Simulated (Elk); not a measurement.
# AlSn (P-6m2) in Elk: reference runs

Aim: a first look at AlSn with PBE, on the cell as given and on a disturbed one.

Program: Elk 11.2.3 (patched build). These are calculated values, not measurements. Logs are shortened: lines on timing, memory, paths and dates and some standing lists are left out, and cuts for length are marked.

### 1 Starting point

Symmetry: P-6m2, No. 187, hexagonal system. Conventional cell: a = 4.198 Å, b = 4.198 Å, c = 3.307 Å, α = 90.00°, β = 90.00°, γ = 120.00°. Sn (site symmetry -6m2) is surrounded by 6 Al at 2.93 Å and 2 Sn at 3.31 Å. Around Al (site symmetry -6m2) lie 6 Sn at 2.93 Å and 2 Al at 3.31 Å.

The cell comes from a database or a generator and needn't be the stable form of this composition.

### 2 Single point, PBE

Input file elk.in:

```
tasks
  0
  33
  43
  53

xctype
  20

rgkmax
  10.0

gmaxvr
  20.0

lmaxapw
  10

lmaxo
  10

nrmtscf
  1.5

nxlo
  2

lorbcnd
  .true.

nempty
  8

epspot
  1e-06

epsengy
  1e-05

maxscl
  120

stype
  3

swidth
  0.001837466

tforce
  .true.

plot3d
  0 0 0
  1 0 0
  0 1 0
  0 0 1
  21 21 17

tshift
  .false.

sppath
  './'

avec
  7.93326985593 0.00000000000 0.00000000000
  -3.96663492787 6.87041323018 0.00000000000
  0.00000000000 0.00000000000 6.24903516604

atoms
  2
  'Sn.in'
  1
  0.3333333333 0.6666666667 0.5000000000   0.000 0.000 0.000
  'Al.in'
  1
  0.0000000000 0.0000000000 0.0000000000   0.000 0.000 0.000

ngridk
  7 7 8
```

Input file Sn.in:

```
 'Sn'                                       : spsymb
 'tin'                                      : spname
  -50.0000                                  : spzn
   216395.0922                              : spmass
  0.282843E-06    2.6000    49.2770    600    : rminsp, rmt, rmaxsp, nrmt
  17                                        : nstsp
   1   0   1   2.00000  T                   : nsp, lsp, ksp, occsp, spcore
   2   0   1   2.00000  T
   2   1   1   2.00000  T
   2   1   2   4.00000  T
   3   0   1   2.00000  T
   3   1   1   2.00000  T
   3   1   2   4.00000  T
   3   2   2   4.00000  T
   3   2   3   6.00000  T
   4   0   1   2.00000  T
   4   1   1   2.00000  F
   4   1   2   4.00000  F
   4   2   2   4.00000  F
   4   2   3   6.00000  F
   5   0   1   2.00000  F
   5   1   1   1.00000  F
   5   1   2   1.00000  F
   1                                        : apword
    0.1500   0  F                           : apwe0, apwdm, apwve
   0                                        : nlx
   5                                        : nlorb
   0   2                                    : lorbl, lorbord
    0.1500   0  F                           : lorbe0, lorbdm, lorbve
    0.1500   1  F
   1   2                                    : lorbl, lorbord
    0.1500   0  F                           : lorbe0, lorbdm, lorbve
    0.1500   1  F
   2   2                                    : lorbl, lorbord
    0.1500   0  F                           : lorbe0, lorbdm, lorbve
    0.1500   1  F
   1   2                                    : lorbl, lorbord
    0.1500   0  F                           : lorbe0, lorbdm, lorbve
   -3.1993   0  T
   2   2                                    : lorbl, lorbord
    0.1500   0  F                           : lorbe0, lorbdm, lorbve
   -0.9327   0  T
```

Input file Al.in:

```
 'Al'                                       : spsymb
 'aluminium'                                : spname
  -13.0000                                  : spzn
   49184.33496                              : spmass
  0.554700E-06    2.2000    55.3437    400    : rminsp, rmt, rmaxsp, nrmt
   6                                        : nstsp
   1   0   1   2.00000  T                   : nsp, lsp, ksp, occsp, spcore
   2   0   1   2.00000  T
   2   1   1   2.00000  F
   2   1   2   4.00000  F
   3   0   1   2.00000  F
   3   1   1   1.00000  F
   1                                        : apword
    0.1500   0  F                           : apwe0, apwdm, apwve
   0                                        : nlx
  4    : nlorb
   0   2                                    : lorbl, lorbord
    0.1500   0  F                           : lorbe0, lorbdm, lorbve
    0.1500   1  F
   1   2                                    : lorbl, lorbord
    0.1500   0  F                           : lorbe0, lorbdm, lorbve
    0.1500   1  F
   1   2                                    : lorbl, lorbord
    0.1500   0  F                           : lorbe0, lorbdm, lorbve
   -2.5562   0  T
   2   2
    0.3000   0  F
    0.3000   1  F
```

Potentials or basis: APW+lo converged.

The run is started by

```console
$ OMP_NUM_THREADS=2 elk
```

INFO.OUT:

```text
┌─────────────────────────┐
│ Elk code version 11.2.3 │
└─────────────────────────┘

All units are atomic (Hartree, Bohr, etc.)

┌─────────────────────────────────────────────────┐
│ Ground-state run starting from atomic densities │
└─────────────────────────────────────────────────┘

Lattice vectors :
   7.933269856       0.000000000       0.000000000
  -3.966634928       6.870413230       0.000000000
   0.000000000       0.000000000       6.249035166

Reciprocal lattice vectors :
  0.7920044851      0.4572640027      -0.000000000
   0.000000000      0.9145280053       0.000000000
   0.000000000      -0.000000000       1.005464866

Unit cell volume      :    340.6026755
Brillouin zone volume :   0.7282685407

Muffin-tin inner radius fraction :   0.1000000000E-01

Nuclei treated as point charges

Species : 1 (Sn)
 parameters loaded from : Sn.in
 name : tin
 nuclear charge    :   -50.00000000
 electronic charge :    50.00000000
 atomic mass :    216395.0922
 muffin-tin radius :    2.600000000
 number of radial points in muffin-tin :    897
 inner part over the whole radius :   0.9999503718E-02
 number on inner part of muffin-tin    :    646
 approximate nuclear radius :   0.8828114845E-04
 number of mesh points to nuclear radius :    336
 atomic positions (lattice), magnetic fields (Cartesian) :
  1 :   0.33333333  0.66666667  0.50000000    0.00000000  0.00000000  0.00000000

Species : 2 (Al)
 parameters loaded from : Al.in
 name : aluminium
 nuclear charge    :   -13.00000000
 electronic charge :    13.00000000
 atomic mass :    49184.33496
 muffin-tin radius :    2.200000000
 number of radial points in muffin-tin :    597
 inner part over the whole radius :   0.9988253821E-02
 number on inner part of muffin-tin    :    421
 approximate nuclear radius :   0.5839653600E-04
 number of mesh points to nuclear radius :    194
 atomic positions (lattice), magnetic fields (Cartesian) :
  1 :   0.00000000  0.00000000  0.00000000    0.00000000  0.00000000  0.00000000

Total number of atoms per unit cell :    2
Total muffin-tin volume :    118.2244147
 ratio of muffin-tin to unit cell volume :   0.3471035997

Spin treatment :
 spin-unpolarised

Number of Bravais lattice symmetries :   24
Number of crystal symmetries         :   12
Crystal has no inversion symmetry
Complex Hermitian eigensolver will be used

k-point grid :      7     7     8
k-point offset :    0.000000000       0.000000000       0.000000000
k-point set is reduced with full crystal symmetry group
Total number of k-points :       60

Muffin-tin radius times maximum |G+k| :    10.00000000
 using average radius
Maximum |G+k| for APW functions       :    4.166666667
Maximum (1/2)|G+k|²                   :    8.680555556
Maximum |G| for potential and density :    20.00000000
Constant for pseudocharge density :   13
 order of it for each species :   20  20
 order of it for pair densities of each species (exact exchange by exxq0 0: 24) :   20  16
Radial integration step length :    1

G-vector grid sizes :     54    54    40
Number of G-vectors :    45945

Maximum angular momentum used for
 APW functions            :   10
 outer part of muffin-tin :   10
 inner part of muffin-tin :    2

Total nuclear charge    :   -63.00000000
Total core charge       :    34.00000000
Total valence charge    :    29.00000000
Total excess charge     :    0.000000000
Total electronic charge :    63.00000000

Effective Wigner radius, rₛ :    1.088778740

Number of empty states         :     16
Total number of valence states :     31
Total number of core states    :     34

Conduction state local-orbitals added automatically
Third-order local-orbitals added for an l without core states : F
Total number of local-orbitals :    303

Exchange-correlation functional :     20     0     0
 Perdew-Burke-Ernzerhof, Phys. Rev. Lett. 77, 3865 (1996)
 gradient requirement :    1
 generalised gradient approximation (GGA)

Smearing type :    3
[... 16 lines left out ...]

Energies :
 Fermi                       :     0.11884675211067
 sum of occupied eigenvalues :     -3866.9063602476
 electron kinetic            :      6747.4826345861
 core electron kinetic       :      6449.3391306129
 Coulomb                     :     -12985.843726152
 Coulomb potential           :     -10371.953152033
 nuclear-nuclear             :     -606.04693437963
 electron-nuclear            :     -14398.038416732
 Madelung                    :     -7799.8671501358
 xc potential                :     -242.43584280042
 exchange                    :     -180.71134940685
 correlation                 :     -3.2032044164981
 electron entropic           :    -0.14795043566874E-03
 total energy                :     -6422.2757933401

Density of states at Fermi energy :    11.60561747
 (states/Hartree/unit cell)

Estimated indirect band gap :   0.6782898749E-02
 from k-point 13 to k-point 47
Estimated direct band gap   :   0.1016955387E-01
 at k-point 13

Charges :
 core                        :    34.00000000
 valence                     :    29.00000000
 interstitial                :    3.745151882
 muffin-tins (core leakage)
  species : 1 (Sn)
   atom 1                    :    48.13300231     (  0.6698413745E-04)
  species : 2 (Al)
   atom 1                    :    11.12184581     (  0.4726237116E-03)
 total in muffin-tins        :    59.25484812
 total calculated charge     :    62.99945916
 total charge                :    63.00000000
 error                       :   0.5408407680E-03

┌─────────────────┐
│ Loop number : 2 │
└─────────────────┘

Energies :
 Fermi                       :     0.11960791198366
 sum of occupied eigenvalues :     -3866.8793221976
 electron kinetic            :      6746.0076768039
 core electron kinetic       :      6448.4728755690
 Coulomb                     :     -12985.858682684
 Coulomb potential           :     -10371.937269912
 nuclear-nuclear             :     -606.04693437963
 electron-nuclear            :     -14398.081999382
 Madelung                    :     -7799.8900477281
 xc potential                :     -240.94972908952
 exchange                    :     -180.71227698829
 correlation                 :     -3.2032151891806
 electron entropic           :    -0.14777323515839E-03
 total energy                :     -6423.7666458309

Density of states at Fermi energy :    11.58738275
 (states/Hartree/unit cell)

Estimated indirect band gap :   0.6792759527E-02
 from k-point 13 to k-point 47
Estimated direct band gap   :   0.1013724032E-01
 at k-point 13

Charges :
 core                        :    34.00000000
 valence                     :    29.00000000
 interstitial                :    3.744662623
 muffin-tins (core leakage)
  species : 1 (Sn)
   atom 1                    :    48.13363554     (  0.6695458384E-04)
  species : 2 (Al)
   atom 1                    :    11.12170184     (  0.4725263717E-03)
 total in muffin-tins        :    59.25533738
 total calculated charge     :    62.99945929
 total charge                :    63.00000000
 error                       :   0.5407117855E-03

RMS change in Kohn-Sham potential (target) :   0.3307256940     (  0.1000000000E-05)
Absolute change in total energy (target)   :    1.490852491     (  0.1000000000E-04)

[... 13 loops left out; their totals and residuals stand in TOTENERGY.OUT and RMSDVS.OUT ...]

┌──────────────────┐
│ Loop number : 16 │
└──────────────────┘

Energies :
 Fermi                       :     0.21025186206227
 sum of occupied eigenvalues :     -3862.2578577313
 electron kinetic            :      6748.3361173262
 core electron kinetic       :      6449.0768884383
 Coulomb                     :     -12986.275556902
 Coulomb potential           :     -10370.793860733
 nuclear-nuclear             :     -606.04693437963
 electron-nuclear            :     -14399.793710917
 Madelung                    :     -7800.8786265360
 xc potential                :     -239.80011432488
 exchange                    :     -180.75226746309
 correlation                 :     -3.2036059940611
 electron entropic           :    -0.15185217466544E-03
 total energy                :     -6421.8954648855

Density of states at Fermi energy :    11.74883363
 (states/Hartree/unit cell)

Estimated indirect band gap :   0.3069164233E-02
 from k-point 36 to k-point 13
Estimated direct band gap   :   0.2522086049E-01
 at k-point 41

Charges :
 core                        :    34.00000000
 valence                     :    29.00000000
 interstitial                :    3.707952013
 muffin-tins (core leakage)
  species : 1 (Sn)
   atom 1                    :    48.16882290     (  0.6526962017E-04)
  species : 2 (Al)
   atom 1                    :    11.12322509     (  0.4612677466E-03)
 total in muffin-tins        :    59.29204799
 total calculated charge     :    62.99947245
 total charge                :    63.00000000
 error                       :   0.5275523957E-03

RMS change in Kohn-Sham potential (target) :   0.3411351071E-08 (  0.1000000000E-05)
Absolute change in total energy (target)   :   0.4059850653E-05 (  0.1000000000E-04)

Convergence targets achieved

┌──────────────────┐
│ Loop number : 17 │
└──────────────────┘

Energies :
 Fermi                       :     0.21025186073839
 sum of occupied eigenvalues :     -3862.2578578050
 electron kinetic            :      6748.3361172606
 core electron kinetic       :      6449.0768884012
 Coulomb                     :     -12986.275556923
 Coulomb potential           :     -10370.793860770
 nuclear-nuclear             :     -606.04693437963
 electron-nuclear            :     -14399.793710924
 Madelung                    :     -7800.8786265379
 xc potential                :     -239.80011429579
 exchange                    :     -180.75226746249
 correlation                 :     -3.2036059941130
 electron entropic           :    -0.15185216457953E-03
 total energy                :     -6421.8954649709

Density of states at Fermi energy :    11.74883267
 (states/Hartree/unit cell)

Estimated indirect band gap :   0.3069164693E-02
 from k-point 36 to k-point 13
Estimated direct band gap   :   0.2522086105E-01
 at k-point 41

Charges :
 core                        :    34.00000000
 valence                     :    29.00000000
 interstitial                :    3.707952014
 muffin-tins (core leakage)
  species : 1 (Sn)
   atom 1                    :    48.16882289     (  0.6526961894E-04)
  species : 2 (Al)
   atom 1                    :    11.12322509     (  0.4612677469E-03)
 total in muffin-tins        :    59.29204799
 total calculated charge     :    62.99947245
 total charge                :    63.00000000
 error                       :   0.5275523947E-03

┌──────────────────────────────┐
│ Self-consistent loop stopped │
└──────────────────────────────┘

Warning : core states of species 2 leak from the muffin-tin :   0.4612677469E-03

Wrote STATE.OUT

Warning : forces can be off the total's slope at a low rgkmax or by a GGA

Forces :
 species :    1 (Sn)
  atom :    1
   Hellmann-Feynman          :     0.00000000    0.00000000    0.00000000
   IBS                       :    -0.00000000   -0.00000000    0.00000000
   total force               :     0.00000000    0.00000000    0.00000000
   total magnitude           :     0.00000000
 species :    2 (Al)
  atom :    1
   Hellmann-Feynman          :     0.00000000   -0.00000000    0.00000000
   IBS                       :    -0.00000000    0.00000000    0.00000000
   total force               :    -0.00000000   -0.00000000    0.00000000
   total magnitude           :     0.00000000
```

It took 4.4 min on 2 threads of Arm Neoverse V1, shared host; peak memory 0.28 GiB.

Results:

- Free energy: -174748.6779 eV
- Band gap on the k mesh: none (metal or under the smearing width)
- Density of states at the Fermi level: 0.43 states/eV per cell

Levels at points of the mesh, in eV from the Fermi level:
| k point | band 10 | band 11 | band 12 | band 13 | band 14 | band 15 | band 16 | band 17 | band 18 | band 19 |
| --- | --- | --- | --- | --- | --- | --- | --- | --- | --- | --- |
| (0.00, 0.00, 0.00) | -21.25 | -21.25 | -10.45 | -0.23 | -0.23 | 0.69 | 2.60 | 3.12 | 3.12 | 5.18 |
| (0.00, 0.00, 0.50) | -21.26 | -21.19 | -7.43 | -6.22 | 2.72 | 2.72 | 3.57 | 3.57 | 3.77 | 4.16 |

Caveat: some core charge leaks from the spheres.

[end of part 1 of 2]
